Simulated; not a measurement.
# Rb3Pt: which structure is lowest, part 3 of 4

Which of 2 starting structures gives the lowest energy for Rb3Pt? Each is relaxed alike.

DFT PBE, scalar-relativistic, plane waves, PAW.

## Step 7: Full relaxation (candidate B)

input.yaml

```yaml
crystal:
  lattice:
    - [8.9429560328, 0.0, 0.0]
    - [-4.4714780164, 7.7448271093, 0.0]
    - [0.0, 0.0, 5.2863258827]
  atoms:
    - { symbol: Rb, position: [0.8070036614, 0.6140073227, 0.25] }
    - { symbol: Rb, position: [0.1929963386, 0.8070036614, 0.75] }
    - { symbol: Rb, position: [0.3859926773, 0.1929963386, 0.25] }
    - { symbol: Rb, position: [0.1929963386, 0.3859926773, 0.75] }
    - { symbol: Rb, position: [0.8070036614, 0.1929963386, 0.25] }
    - { symbol: Rb, position: [0.6140073227, 0.8070036614, 0.75] }
    - { symbol: Pt, position: [0.3333333333, 0.6666666667, 0.25] }
    - { symbol: Pt, position: [0.6666666667, 0.3333333333, 0.75] }
basis:
  ecutwfc: 420
kpoints:
  mp_grid: { grid: [6, 6, 8] }
hamiltonian:
  xc: pbe
scf:
  occupations: { method: gaussian, width: 0.1 }
output:
  forces: true
  stress: true
  eigenvalues: true
relax:
  adjacent_minimum: "off"
  f_tol: 0.01
  max_steps: 80
  cell: { stress_tol: 0.05 }
```

Started as:

```console
$ dft run input.yaml --threads 1 --pin off --max-ram 2560MiB --backend cpu --events-out ev --progress --plain --runs-dir out
```

The log of the run:

```text
Warning: RAYON_NUM_THREADS=1 ignored (pool sized by the plan → 1); use --threads N
Engine: dft, aarch64-unknown-linux-gnu
Pseudopotentials: kind: paw
Pseudopotential: Rb, paw, valence charge 9, recommended cutoff 420 eV (normal), Rb.paw
Pseudopotential: Pt, paw, valence charge 18, recommended cutoff 420 eV (normal), Pt.paw
Functional definition: PBE
  parameter kappa = 0.804
  parameter beta = 0.06672455060314922
  exchange = pbe_x(kappa = kappa, mu = beta*pi^2/3)
  correlation = pbe_c(beta = beta)
Crystal: 8 atoms, lattice volume = 366.140 Å³
Basis set: ecut = 420 eV, 7175 PW (Γ), exchange–correlation on 120×120×72 points (8 copies of the dense FFT grid, shifted against one another)
Bands: 54, of which v1, the nominal top of the filled ones, is band 45 counted from 1 (44 counted from 0)
Symmetry: 24 space group operations
Space group: P63/mmc (ITA 194), of the structure as read, at distance tolerance 7.2e-5 Å
k-points: 35 of 288
Non-local potential: Rb, projectors of the file, l = 0: 3, l = 1: 2, l = 2: 2
Non-local potential: Pt, projectors of the file, l = 0: 3, l = 1: 2, l = 2: 2, l = 3: 1
PAW form: soft (Blöchl's): semilocal exchange-correlation on the pseudo side does not see the compensation charge
PAW one-centre angular grid: Rb, 110 points (default); XC on 64 Gauss nodes
PAW one-centre angular grid: Pt, 590 points (default); XC on 64 Gauss nodes
Initial density: superposition of atomic densities (neutral atoms: chi_scale 0, normalization atom), corrected by the library's trained network
Initial wavefunctions: pseudopotential atomic-orbital guess
Functional: x = pbe(κ = 0.804, μ = 0.2195149727645171), c = pbe(β = 0.06672455060314922)
SCF iter   1: F=—  HF=-44649.106763 eV  |F-HF|=—  |Δ(HF+E_count)|=         —  Δρ=1.98e-3  dr2=7.49e-2  ethr=1.77e-3  ⟨swp⟩=8.5  Hψ=7938  notcnv=0
preconditioner: auto → Kerker (q_TF=auto, 2.159 Å⁻¹)  [metal: Δε(μ)=0.013 eV  Ē_g=9.543 eV  σ=0.100 eV  W_gap=0.07  n_scr=68 (ndim 8)  ℏωp=15.3 eV  f_vac=0.000  D(μ)=2.97/eV (n_scr^D=8)]
SCF iter   2: F=—  HF=-44649.107861 eV  |F-HF|=—  |Δ(HF+E_count)|=   1.10e-3  Δρ=1.44e-3  dr2=5.30e-2  ethr=8.32e-5  ⟨swp⟩=1.3  Hψ=2228  notcnv=0
SCF iter   3: F=—  HF=-44649.104208 eV  |F-HF|=—  |Δ(HF+E_count)|=   3.65e-3  Δρ=1.59e-3  dr2=2.48e-2  ethr=5.89e-5  ⟨swp⟩=2.0  Hψ=2189  notcnv=0
SCF iter   4: F=—  HF=-44649.099862 eV  |F-HF|=—  |Δ(HF+E_count)|=   4.35e-3  Δρ=6.88e-4  dr2=2.23e-3  ethr=2.75e-5  ⟨swp⟩=2.0  Hψ=2185  notcnv=0
SCF iter   5: F=—  HF=-44649.099633 eV  |F-HF|=—  |Δ(HF+E_count)|=   2.29e-4  Δρ=2.15e-4  dr2=4.07e-4  ethr=2.48e-6  ⟨swp⟩=2.0  Hψ=2266  notcnv=0
SCF iter   6: F=—  HF=-44649.099593 eV  |F-HF|=—  |Δ(HF+E_count)|=   3.94e-5  Δρ=5.85e-5  dr2=4.25e-5  ethr=4.53e-7  ⟨swp⟩=2.0  Hψ=2192  notcnv=0
SCF iter   7: F=—  HF=-44649.099920 eV  |F-HF|=—  |Δ(HF+E_count)|=   3.27e-4  Δρ=1.85e-5  dr2=5.05e-6  ethr=4.72e-8  ⟨swp⟩=2.7  Hψ=2856  notcnv=0
SCF iter   8: F=—  HF=-44649.099921 eV  |F-HF|=—  |Δ(HF+E_count)|=   4.19e-7  Δρ=7.49e-6  dr2=4.71e-7  ethr=5.61e-9  ⟨swp⟩=2.3  Hψ=2589  notcnv=0
SCF iter   9: F=-44649.099921 eV  HF=-44649.099921 eV  |F-HF|=8.55e-9  |Δ(HF+E_count)|=   3.03e-8  Δρ=1.90e-6  dr2=2.72e-8  ethr=1.11e-10  ⟨swp⟩=11.9  Hψ=9224  notcnv=0
SCF 1 converged in 9 iterations: F = -44649.099921 eV  dr2 = 2.72e-8
relax step   1: F+E_penalty+E_count = -44649.09992069 eV  Δ(F+E_penalty+E_count) = +0.000e0 eV  max|allowed force component| = 2.413e-3 eV/Å  Δτ_max = 0.0000 Å  P = +0.095 GPa  Ω = 366.140 Å³  (9 SCF iters, dr2 threshold 1.00e-7 eV, accepted)
Crystal: 8 atoms, lattice volume = 368.057 Å³
Initial density: handed on by an earlier stage of this run
Initial wavefunctions: those handed on with the density
iter 1 solved again at ethr=2.63e-6 eV; its pass at ethr=3.10e-3 eV (dr2=2.37e-3 eV) is discarded
SCF iter   1: F=—  HF=-44649.101383 eV  |F-HF|=—  |Δ(HF+E_count)|=         —  Δρ=5.14e-4  dr2=2.92e-3  ethr=2.63e-6  ⟨swp⟩=2.1  Hψ=8178  notcnv=0
preconditioner: auto → Kerker (q_TF=auto, 2.157 Å⁻¹)  [metal: Δε(μ)=0.036 eV  Ē_g=9.564 eV  σ=0.100 eV  W_gap=0.20  n_scr=68 (ndim 8)  ℏωp=15.2 eV  f_vac=0.000  D(μ)=3.57/eV (n_scr^D=8)]
SCF iter   2: F=—  HF=-44649.100987 eV  |F-HF|=—  |Δ(HF+E_count)|=   3.96e-4  Δρ=2.02e-4  dr2=3.18e-4  ethr=2.63e-6  ⟨swp⟩=2.0  Hψ=2329  notcnv=0
SCF iter   3: F=—  HF=-44649.100945 eV  |F-HF|=—  |Δ(HF+E_count)|=   4.17e-5  Δρ=8.64e-5  dr2=1.88e-4  ethr=3.53e-7  ⟨swp⟩=2.0  Hψ=3322  notcnv=0
SCF iter   4: F=—  HF=-44649.100928 eV  |F-HF|=—  |Δ(HF+E_count)|=   1.79e-5  Δρ=2.75e-5  dr2=1.57e-5  ethr=2.09e-7  ⟨swp⟩=2.1  Hψ=2397  notcnv=0
SCF iter   5: F=—  HF=-44649.101231 eV  |F-HF|=—  |Δ(HF+E_count)|=   3.03e-4  Δρ=1.55e-5  dr2=1.43e-6  ethr=1.74e-8  ⟨swp⟩=2.8  Hψ=2826  notcnv=0
SCF iter   6: F=—  HF=-44649.101231 eV  |F-HF|=—  |Δ(HF+E_count)|=   8.10e-8  Δρ=3.48e-6  dr2=1.37e-7  ethr=1.59e-9  ⟨swp⟩=2.1  Hψ=2363  notcnv=0
SCF iter   7: F=-44649.101231 eV  HF=-44649.101231 eV  |F-HF|=2.97e-9  |Δ(HF+E_count)|=   2.69e-8  Δρ=1.24e-6  dr2=1.28e-8  ethr=3.87e-11  ⟨swp⟩=6.8  Hψ=7943  notcnv=0
SCF 2 converged in 7 iterations: F = -44649.101231 eV  dr2 = 1.28e-8
relax step   2: F+E_penalty+E_count = -44649.10123095 eV  Δ(F+E_penalty+E_count) = -1.310e-3 eV  max|allowed force component| = 3.420e-4 eV/Å  Δτ_max = 0.0040 Å  P = +0.067 GPa  Ω = 368.057 Å³  energy of the carried Pulay correction = -6.063e-5 eV  (7 SCF iters, dr2 threshold 3.48e-8 eV, accepted)
Crystal: 8 atoms, lattice volume = 381.008 Å³
Basis set: ecut = 420 eV, 7505 PW (Γ), exchange–correlation on 120×120×72 points (8 copies of the dense FFT grid, shifted against one another)
iter 1 solved again at ethr=1.15e-4 eV; its pass at ethr=3.10e-3 eV (dr2=1.04e-1 eV) is discarded
SCF iter   1: F=—  HF=-44649.122297 eV  |F-HF|=—  |Δ(HF+E_count)|=         —  Δρ=3.23e-3  dr2=1.08e-1  ethr=1.15e-4  ⟨swp⟩=1.1  Hψ=8533  notcnv=0
preconditioner: auto → Kerker (q_TF=auto, 2.145 Å⁻¹)  [metal: Δε(μ)=0.021 eV  Ē_g=9.565 eV  σ=0.100 eV  W_gap=0.12  n_scr=68 (ndim 8)  ℏωp=15.0 eV  f_vac=0.000  D(μ)=3.70/eV (n_scr^D=8)]
SCF iter   2: F=—  HF=-44649.107506 eV  |F-HF|=—  |Δ(HF+E_count)|=   1.48e-2  Δρ=1.17e-3  dr2=8.27e-3  ethr=1.15e-4  ⟨swp⟩=2.0  Hψ=2301  notcnv=0
SCF iter   3: F=—  HF=-44649.106793 eV  |F-HF|=—  |Δ(HF+E_count)|=   7.13e-4  Δρ=5.54e-4  dr2=4.65e-3  ethr=9.19e-6  ⟨swp⟩=2.1  Hψ=3227  notcnv=0
SCF iter   4: F=—  HF=-44649.105927 eV  |F-HF|=—  |Δ(HF+E_count)|=   8.66e-4  Δρ=1.46e-4  dr2=6.30e-4  ethr=5.16e-6  ⟨swp⟩=2.0  Hψ=2269  notcnv=0
SCF iter   5: F=—  HF=-44649.105817 eV  |F-HF|=—  |Δ(HF+E_count)|=   1.10e-4  Δρ=5.40e-5  dr2=9.26e-5  ethr=6.99e-7  ⟨swp⟩=1.8  Hψ=1939  notcnv=0
SCF iter   6: F=—  HF=-44649.105771 eV  |F-HF|=—  |Δ(HF+E_count)|=   4.61e-5  Δρ=2.04e-5  dr2=3.56e-6  ethr=1.03e-7  ⟨swp⟩=2.4  Hψ=2627  notcnv=0
SCF iter   7: F=—  HF=-44649.106128 eV  |F-HF|=—  |Δ(HF+E_count)|=   3.57e-4  Δρ=5.98e-6  dr2=4.21e-7  ethr=3.95e-9  ⟨swp⟩=2.1  Hψ=2499  notcnv=0
SCF iter   8: F=—  HF=-44649.106128 eV  |F-HF|=—  |Δ(HF+E_count)|=   7.84e-8  Δρ=2.56e-6  dr2=4.35e-8  ethr=4.67e-10  ⟨swp⟩=2.0  Hψ=2962  notcnv=0
SCF iter   9: F=-44649.106128 eV  HF=-44649.106128 eV  |F-HF|=2.42e-9  |Δ(HF+E_count)|=   3.04e-8  Δρ=7.27e-7  dr2=4.70e-9  ethr=2.69e-11  ⟨swp⟩=7.1  Hψ=7610  notcnv=0
SCF 3 converged in 9 iterations: F = -44649.106128 eV  dr2 = 4.70e-9
relax step   3: F+E_penalty+E_count = -44649.10612847 eV  Δ(F+E_penalty+E_count) = -4.898e-3 eV  max|allowed force component| = 3.343e-2 eV/Å  Δτ_max = 0.0151 Å  P = -0.106 GPa  Ω = 381.008 Å³  energy of the carried Pulay correction = -4.579e-4 eV  (9 SCF iters, dr2 threshold 2.42e-8 eV, accepted)
[... 13 lines left out ...]
relax step   4: F+E_penalty+E_count = -44649.10916566 eV  Δ(F+E_penalty+E_count) = -3.037e-3 eV  max|allowed force component| = 1.148e-2 eV/Å  Δτ_max = 0.0232 Å  P = -0.131 GPa  Ω = 387.943 Å³  energy of the carried Pulay correction = -6.641e-4 eV  (8 SCF iters, dr2 threshold 1.04e-7 eV, accepted)
[... 14 lines left out ...]
relax step   5: F+E_penalty+E_count = -44649.11832191 eV  Δ(F+E_penalty+E_count) = -9.156e-3 eV  max|allowed force component| = 8.462e-3 eV/Å  Δτ_max = 0.0579 Å  P = -0.132 GPa  Ω = 407.913 Å³  energy of the carried Pulay correction = -1.230e-3 eV  (9 SCF iters, dr2 threshold 1.98e-7 eV, accepted)
[... 13 lines left out ...]
relax step   6: F+E_penalty+E_count = -44649.11775065 eV  Δ(F+E_penalty+E_count) = +5.713e-4 eV  max|allowed force component| = 2.211e-2 eV/Å  Δτ_max = 0.0614 Å  P = -0.049 GPa  Ω = 428.234 Å³  energy of the carried Pulay correction = -1.768e-3 eV  (8 SCF iters, dr2 threshold 2.08e-7 eV, rejected (line search))
[... 18 lines left out ...]
relax step   7: F+E_penalty+E_count = -44649.12419647 eV  Δ(F+E_penalty+E_count) = -5.875e-3 eV  max|allowed force component| = 6.519e-3 eV/Å  Δτ_max = 0.0131 Å  P = -0.034 GPa  Ω = 410.399 Å³  energy of the carried Pulay correction = -1.290e-3 eV  (13 SCF iters, accepted)
[... 11 lines left out ...]
relax step   8: F+E_penalty+E_count = -44649.12475169 eV  Δ(F+E_penalty+E_count) = -5.552e-4 eV  max|allowed force component| = 8.110e-4 eV/Å  Δτ_max = 0.0050 Å  P = +0.002 GPa  Ω = 411.919 Å³  energy of the carried Pulay correction = -1.328e-3 eV  (6 SCF iters, dr2 threshold 1.80e-8 eV, accepted)
Basis set: ecut = 420 eV, 8057 PW (Γ), exchange–correlation on 144×144×72 points (8 copies of the dense FFT grid, shifted against one another)
Initial wavefunctions: pseudopotential atomic-orbital guess (no wavefunctions were taken with the density)
iter 1 solved again at ethr=9.82e-7 eV; its pass at ethr=3.10e-3 eV (dr2=8.84e-4 eV) is discarded
SCF iter   1: F=—  HF=-44649.122958 eV  |F-HF|=—  |Δ(HF+E_count)|=         —  Δρ=2.27e-4  dr2=1.84e-5  ethr=9.82e-7  ⟨swp⟩=3.0  Hψ=12388  notcnv=0
preconditioner: auto → LDOS  [metal: Δε(μ)=0.033 eV  Ē_g=9.448 eV  σ=0.100 eV  W_gap=0.18  n_scr=68 (ndim 8)  ℏωp=14.4 eV  f_vac=0.014  D(μ)=3.93/eV (n_scr^D=14)  β→1.0]
SCF iter   2: F=—  HF=-44649.128547 eV  |F-HF|=—  |Δ(HF+E_count)|=   5.59e-3  Δρ=7.99e-5  dr2=4.64e-5  ethr=2.04e-8  ⟨swp⟩=2.1  Hψ=3487  notcnv=0
SCF iter   3: F=—  HF=-44649.128549 eV  |F-HF|=—  |Δ(HF+E_count)|=   2.09e-6  Δρ=4.64e-5  dr2=1.50e-5  ethr=2.04e-8  ⟨swp⟩=2.0  Hψ=3395  notcnv=0
SCF iter   4: F=—  HF=-44649.128552 eV  |F-HF|=—  |Δ(HF+E_count)|=   2.93e-6  Δρ=1.37e-5  dr2=1.42e-6  ethr=1.67e-8  ⟨swp⟩=2.0  Hψ=2240  notcnv=0
SCF iter   5: F=—  HF=-44649.128464 eV  |F-HF|=—  |Δ(HF+E_count)|=   8.75e-5  Δρ=2.66e-6  dr2=4.71e-8  ethr=1.57e-9  ⟨swp⟩=2.0  Hψ=2275  notcnv=0
SCF iter   6: F=—  HF=-44649.128464 eV  |F-HF|=—  |Δ(HF+E_count)|=  7.86e-10  Δρ=3.41e-7  dr2=1.36e-9  ethr=5.23e-11  ⟨swp⟩=3.0  Hψ=3453  notcnv=0
SCF iter   7: F=—  HF=-44649.128464 eV  |F-HF|=—  |Δ(HF+E_count)|=  3.06e-10  Δρ=1.17e-7  dr2=8.41e-11  ethr=1.51e-12  ⟨swp⟩=2.0  Hψ=2990  notcnv=0
SCF iter   8: F=-44649.128464 eV  HF=-44649.128464 eV  |F-HF|=2.18e-11  |Δ(HF+E_count)|=  1.67e-10  Δρ=2.41e-8  dr2=4.70e-12  ethr=1.00e-12  ⟨swp⟩=5.5  Hψ=6534  notcnv=0
SCF 9 converged in 8 iterations: F = -44649.128464 eV  dr2 = 4.70e-12
relax step   9: F+E_penalty+E_count = -44649.12846420 eV  Δ(F+E_penalty+E_count) = -3.713e-3 eV  max|allowed force component| = 6.882e-4 eV/Å  Δτ_max = 0.0000 Å  P = +0.025 GPa  Ω = 411.919 Å³  stress off target by 3.33e-2 GPa  SCF on the basis re-selected at this cell (its energy is not comparable with the rows above)  (8 SCF iters)
basis re-selected at this cell: Δ(F+E_penalty+E_count) = -3.713e-3 eV, ΔP = +0.023 GPa vs the last step (what re-selecting the basis moved, of the pressure what is left beyond the Pulay correction that the steps carried, after the strain that the cell walked since its last selection, with what the two solves' SCF thresholds leave and, on support functions, any second-order correction that the steps lacked; it is no measure of the basis error at this ecutwfc). The dense FFT grid was sized anew with the basis: this SCF ran on 72×72×36 points, the steps before it on 60×60×36, so part of this shift can come from that change (see relax.cell in the input reference). This SCF's stress stands 3.33e-2 GPa from its target on what of the cell is left free (relax.cell.stress_tol is 5.00e-2 GPa) and its largest allowed force component is 6.88e-4 eV/Å (relax.f_tol is 1.00e-2 eV/Å): within both
SCF converged after 8 iterations
Free energy (F): -44649.128464 eV
Harris-Foulkes:  -44649.128464 eV  (|F-HF|=2.18e-11)
Internal energy: -44649.108800 eV  (E = F + TS)
E sigma→0 (E₀):  -44649.118632 eV
Entropy (-TS):   -0.019664 eV (-2.458 meV/atom)
Fermi energy:    4.693982 eV
--- Per-component energies (eV) ---
  E_band       = -1402.932012
  E_kinetic    = 2437.757108
  E_local      = -11657.157692  (includes V_loc(G=0)·N_el)
  E_nonlocal   = 1444.322665
  E_hartree    = 4300.779694
  E_xc         = -1304.798989
  E_vxc        = -1423.495097  (∫ρ·V_xc dr)
  E_paw        = -34619.434971  (= ΣΔE_a)
  E_vpaw       = -805.918584  (= ΣTr[D̂ρ^β])
  E_aug_tail   = 0.000394  (compensation charges beyond the density's cutoff)
  E_ewald      = -5250.577009
  E_smearing   = -0.019664  (= −TS)
  E_closure    = 0.000000  (closes the sum)
  Σ components = -44649.128464   (vs F -44649.128464, Δ=0.00e0)
--- Forces (eV/Å), atoms counted from 1 ---
  atom   1  Rb    -0.00000000     0.00068816     0.00000000
  atom   2  Rb    -0.00059596     0.00034408     0.00000000
  atom   3  Rb    -0.00059596    -0.00034408     0.00000000
  atom   4  Rb     0.00000000    -0.00068816     0.00000000
  atom   5  Rb     0.00059596    -0.00034408     0.00000000
  atom   6  Rb     0.00059596     0.00034408     0.00000000
  atom   7  Pt     0.00000000     0.00000000     0.00000000
  atom   8  Pt     0.00000000    -0.00000000     0.00000000
  max |Σ_I F_I| component: 4.73e-18 eV/Å
--- Stress (GPa, compression-positive) ---
        0.033350      -0.000000       0.000000
       -0.000000       0.033350       0.000000
        0.000000       0.000000       0.009442
  P = ⅓ Tr σ = 0.0254 GPa (0.254 kbar)
--- Band table (eV; the first three rows and the last of 35) ---
  k-point 0: bands = ["-91.7684", "-91.7684", "-46.0620", "-46.0620", "-46.0295", "-46.0295", "-46.0295", "-46.0295", "-23.7549", "-23.7251", "-23.7209", "-23.7209", "-23.7066", "-23.7066", "-8.1319", "-8.0429", "-8.0429", "-8.0048", "-7.9764", "-7.9764", "-7.9621", "-7.8680", "-7.7900", "-7.7900", "-7.7201", "-7.7201", "-7.7193", "-7.7111", "-7.7083", "-7.7083", "-7.6882", "-7.6882", "1.6278", "2.4437", "3.0617", "3.1122", "3.2896", "3.2896", "3.3036", "3.3036", "3.3215", "3.3215", "3.3247", "3.3247", "4.6261", "4.9483", "4.9483", "5.0759", "5.0759", "6.6869", "7.2972", "7.3627", "7.3627", "7.4918"]
  k-point 1: bands = ["-91.7684", "-91.7684", "-46.0620", "-46.0620", "-46.0295", "-46.0295", "-46.0295", "-46.0295", "-23.7534", "-23.7259", "-23.7202", "-23.7202", "-23.7069", "-23.7069", "-8.1234", "-8.0439", "-8.0439", "-8.0140", "-7.9835", "-7.9835", "-7.9522", "-7.8670", "-7.7897", "-7.7897", "-7.7390", "-7.7256", "-7.7256", "-7.7202", "-7.7093", "-7.7093", "-7.6892", "-7.6892", "1.7488", "2.4981", "3.0994", "3.1401", "3.2439", "3.2439", "3.2996", "3.2996", "3.3183", "3.3183", "3.3736", "3.3736", "4.5981", "5.1048", "5.1048", "5.1743", "5.1743", "6.6945", "7.1374", "7.2044", "7.3247", "7.3247"]
  k-point 2: bands = ["-91.7684", "-91.7684", "-46.0620", "-46.0620", "-46.0295", "-46.0295", "-46.0295", "-46.0295", "-23.7493", "-23.7282", "-23.7181", "-23.7181", "-23.7079", "-23.7079", "-8.1021", "-8.0468", "-8.0468", "-8.0341", "-8.0024", "-8.0024", "-7.9239", "-7.8664", "-7.7868", "-7.7854", "-7.7854", "-7.7462", "-7.7357", "-7.7357", "-7.7122", "-7.7122", "-7.6956", "-7.6956", "2.0763", "2.6348", "3.1942", "3.2051", "3.2051", "3.2064", "3.3000", "3.3000", "3.3264", "3.3264", "3.4027", "3.4027", "4.5294", "5.4339", "5.4339", "5.5268", "5.5268", "6.4214", "6.7496", "6.8946", "7.1131", "7.1131"]
  k-point 34: bands = ["-91.7684", "-91.7684", "-46.0621", "-46.0621", "-46.0295", "-46.0295", "-46.0295", "-46.0295", "-23.7373", "-23.7373", "-23.7123", "-23.7123", "-23.7122", "-23.7122", "-8.0473", "-8.0473", "-8.0385", "-8.0385", "-7.9868", "-7.9868", "-7.9252", "-7.9252", "-7.8540", "-7.8540", "-7.8537", "-7.8537", "-7.7160", "-7.7160", "-7.6875", "-7.6875", "-7.6816", "-7.6816", "2.7977", "2.7977", "3.2490", "3.2490", "3.2640", "3.2640", "3.3454", "3.3454", "3.3561", "3.3561", "3.3847", "3.3847", "5.0442", "5.0442", "5.3180", "5.3180", "6.2978", "6.2978", "6.5499", "6.5499", "6.7511", "6.7511"]
--- Relaxed structure (8 steps of the walk, 7 accepted, 1 SCFs on fresh bases) ---
  F+E_penalty+E_count = -44649.12846420 eV   max|allowed force component| = 6.882e-4 eV/Å   (the final SCF, on the basis selected at the relaxed cell)
  cell:  # Å, volume = 411.9190 Å³
    - [9.809968663996228, 0.0, 0.0]
    - [-4.904984331998114, 8.495682073350022, 0.0]
    - [0.0, 0.0, 4.942491333532952]
  atoms:
    - { symbol: Rb, position: [0.7993677482134817, 0.5987354964269636, 0.25] }
    - { symbol: Rb, position: [0.2006322517865183, 0.7993677482134819, 0.75] }
    - { symbol: Rb, position: [0.40126450357303634, 0.20063225178651828, 0.25] }
    - { symbol: Rb, position: [0.20063225178651828, 0.40126450357303656, 0.75] }
    - { symbol: Rb, position: [0.7993677482134817, 0.20063225178651828, 0.25] }
    - { symbol: Rb, position: [0.5987354964269637, 0.7993677482134819, 0.75] }
    - { symbol: Pt, position: [0.33333333333333337, 0.6666666666666669, 0.25] }
    - { symbol: Pt, position: [0.6666666666666667, 0.33333333333333337, 0.75] }
```

Wall time 7.3 min (1 thread of Arm Neoverse V2, shared host); peak memory 0.9 GiB.

Relaxation path:

| step | energy from step 1 (eV/cell) | largest force component (eV/Å) | pressure (GPa) | volume (Å³) |
| --- | --- | --- | --- | --- |
| 1 | 0.0000 | 0.0024 | 0.10 | 366.14 |
| 2 | -0.0013 | 0.0003 | 0.07 | 368.06 |
| 3 | -0.0062 | 0.0334 | -0.11 | 381.01 |
| 4 | -0.0092 | 0.0115 | -0.13 | 387.94 |
| 5 | -0.0184 | 0.0085 | -0.13 | 407.91 |
| 6 | -0.0178 | 0.0221 | -0.05 | 428.23 |
| 7 | -0.0243 | 0.0065 | -0.03 | 410.40 |
| 8 | -0.0248 | 0.0008 | 0.00 | 411.92 |
| 9 | -0.0285 | 0.0007 | 0.03 | 411.92 |

Step 1 is the start. Step 9 repeats the geometry before it on a plane-wave basis chosen anew for that cell, so its energy need not be comparable with the rows above. Step 6 was tried and not accepted.

|  | before | after | change |
| --- | --- | --- | --- |
| a (Å) | 8.943 | 9.810 | +9.7 % |
| b (Å) | 8.943 | 9.810 | +9.7 % |
| c (Å) | 5.286 | 4.942 | -6.5 % |
| volume (Å³/atom) | 45.77 | 51.49 | +12.5 % |
| shortest distance (Å) | 3.422 | 3.345 | -2.2 % |
| space group (0.01 Å) | P6_3/mmc | P6_3/mmc | same |

Forces and stress were held to the start's 24 operations: a distortion of lower symmetry was not tested.

## Step 8: Changed: mp_grid.grid [9, 9, 12]

input.yaml

```yaml
crystal:
  lattice:
    - [9.809968664, 0.0, 0.0]
    - [-4.904984332, 8.4956820734, 0.0]
    - [0.0, 0.0, 4.9424913335]
  atoms:
    - { symbol: Rb, position: [0.7993677482, 0.5987354964, 0.25] }
    - { symbol: Rb, position: [0.2006322518, 0.7993677482, 0.75] }
    - { symbol: Rb, position: [0.4012645036, 0.2006322518, 0.25] }
    - { symbol: Rb, position: [0.2006322518, 0.4012645036, 0.75] }
    - { symbol: Rb, position: [0.7993677482, 0.2006322518, 0.25] }
    - { symbol: Rb, position: [0.5987354964, 0.7993677482, 0.75] }
    - { symbol: Pt, position: [0.3333333333, 0.6666666667, 0.25] }
    - { symbol: Pt, position: [0.6666666667, 0.3333333333, 0.75] }
basis:
  ecutwfc: 420
kpoints:
  mp_grid: { grid: [9, 9, 12] }
hamiltonian:
  xc: pbe
scf:
  occupations: { method: gaussian, width: 0.1 }
output:
  forces: true
  eigenvalues: true
  stress: true
```

Started as:

```console
$ dft run input.yaml --threads 1 --pin off --max-ram 2560MiB --backend cpu --events-out ev --progress --plain --runs-dir out
```

The log of the run (excerpt; [...] marks lines left out):

```text
Warning: RAYON_NUM_THREADS=1 ignored (pool sized by the plan → 1); use --threads N
[...]
[... 4 set-up lines as earlier in the session ...]
[...]
Crystal: 8 atoms, lattice volume = 411.919 Å³
[...]
  atom   5  Rb     0.00087068    -0.00050269     0.00000000
  atom   6  Rb     0.00087068     0.00050269    -0.00000000
  atom   7  Pt    -0.00000000     0.00000000     0.00000000
  atom   8  Pt     0.00000000    -0.00000000    -0.00000000
[...]
--- Stress (GPa, compression-positive) ---
        0.036620       0.000000       0.000000
       -0.000000       0.036620       0.000000
        0.000000       0.000000       0.000218
  P = ⅓ Tr σ = 0.0245 GPa (0.245 kbar)
--- Band table (eV; the first three rows and the last of 84) ---
[...]
```

Run time: 1.8 min. Hardware: 1 thread of Arm Neoverse V2, shared host; peak memory 1.3 GiB.

| run | ending | energy change | pressure (GPa) | gap (eV) | force (eV/Å) | cycles | time |
| --- | --- | --- | --- | --- | --- | --- | --- |
| step 7 | converged | 0 | 0.0 | 0.00 | 0.00 | - | 7.3 min |
| variant | converged | -0.3 meV/atom | 0.0 | 0.00 | 0.00 | 9 | 1.8 min |

Changing the k-point mesh hardly moves the energy: -0.3 meV/atom.

(Continued in part 4 of 4.)
